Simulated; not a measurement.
Runs of the program on Ge2W. It takes space group I4/mmm (No. 139, tetragonal). Conventional cell: a = 3.320 Å, b = 3.320 Å, c = 8.192 Å, α = 90.00°, β = 90.00°, γ = 90.00°. Around W (site symmetry 4/mmm) lie 10 Ge at 2.72 to 2.73 Å. Ge (site symmetry 4mm) has 5 Ge at 2.72 to 2.73 Å and 5 W at 2.72 to 2.73 Å as nearest neighbours.

```csv
task,level,potentials or basis,U,k mesh,cutoff (eV),smearing,basis error allowed,mesh quality,gap on the mesh (eV),pressure (GPa),V0 of scaled cells (Å³/atom),B0 (GPa),largest force (eV/Å)
equation of state,LDA,"all-electron LAPW, scalar-relativistic",-,11 × 11 × 11,-,fermi-dirac 0.05 eV,0.002 eV/atom,not flagged,-,-,(a),(b),-
density of states,PBEsol,all-electron PAW datasets made for the crystal,-,11 × 11 × 11,440,fermi-dirac 0.05 eV,-,not flagged,none,-2.2,-,-,0.61
density of states,PBEsol+U,"all-electron LAPW, scalar-relativistic",W d U = 4 eV,11 × 11 × 11,246,fermi-dirac 0.05 eV,0.002 eV/atom,not flagged,none,-2.7,-,-,0.82
phonons,PBEsol,"all-electron LAPW, scalar-relativistic",-,11 × 11 × 11,266,fermi-dirac 0.05 eV,0.002 eV/atom,not flagged,none,-,-,-,0.61
density of states,PBEsol+U,"all-electron LAPW, scalar-relativistic",W d U = 8 eV,11 × 11 × 11,246,fermi-dirac 0.05 eV,0.002 eV/atom,not flagged,none,-1.1,-,-,1.18
single point,PBEsol,"all-electron LAPW, scalar-relativistic",-,7 × 7 × 7,246,fermi-dirac 0.03 eV,0.002 eV/atom,coarse,none,-2.2,-,-,(d)
density of states,PBEsol+U,"all-electron LAPW, scalar-relativistic",W d U = 6 eV,11 × 11 × 11,246,fermi-dirac 0.05 eV,0.002 eV/atom,not flagged,none,-2.5,-,-,0.98
equation of state,PBEsol,"all-electron LAPW, scalar-relativistic",-,11 × 11 × 11,-,fermi-dirac 0.05 eV,0.001 eV/atom,not flagged,-,-,14.88,194,-
density of states,PBEsol+U,"all-electron LAPW, scalar-relativistic",W d U = 2 eV,11 × 11 × 11,246,fermi-dirac 0.05 eV,0.002 eV/atom,not flagged,none,-2.5,-,-,(c)
density of states,PBEsol,"all-electron LAPW, scalar-relativistic",-,11 × 11 × 11,246,fermi-dirac 0.05 eV,0.002 eV/atom,not flagged,none,-2.2,-,-,0.61
single point,PBEsol,"all-electron LAPW, scalar-relativistic",-,11 × 11 × 11,267,fermi-dirac 0.05 eV,0.001 eV/atom,not flagged,none,-2.2,-,-,0.61
band structure,LDA,"all-electron LAPW, scalar-relativistic",-,11 × 11 × 11,246,fermi-dirac 0.05 eV,0.002 eV/atom,not flagged,-,-6.0,-,-,0.66
```

Alike in all rows: no spin polarisation; cell as given.

Fill in the values left out.

(a) 14.58; (b) 204; (c) 0.70; (d) 0.68.

Caveats: some runs use coarse meshes; the cell's inner coordinates are idealised or old, which leaves forces on the atoms; U is the effective U less J, on atomic orbitals that reach past the spheres (some runs); U without spin polarisation on a metal has little footing (some runs); the U is typed as a test and isn't derived for this compound (some runs); the cell was scaled at fixed shape and fractional positions, which overstates the stiffness of a crystal with free parameters, most of all of layers and chains (some runs); the program warned that the printed levels may be off, so bands, gaps and densities of states are rough (some runs); a metal's response needs a denser mesh (some runs).

A k mesh can miss the band edges, and the runs leave out spin-orbit coupling on Ge, W.

A gap of «none» marks a metal or a gap under the smearing width.

Not every run made on this cell is shown here.

Time and hardware: 12 timed runs behind this needed 11 s to 7.6 min of wall time each (median 49 s), on 2 threads of various Arm Neoverse and Intel Xeon processors. Among them: PBEsol single point (2 runs, 3 atoms), 11 to 46 s each; LDA band structure (3 atoms), 50 s; LDA equation of state (3 atoms), 4.5 min; PBEsol equation of state (3 atoms), 5.3 min; PBEsol phonon run, 7.6 min. Launch command of the longest: `dft run input.yaml --threads 2 --pin off --max-ram 8192MiB --backend cpu --events-out ev --progress --plain --runs-dir out`. This isn't a like-for-like benchmark. The hosts were shared with other jobs. The program was a development build.
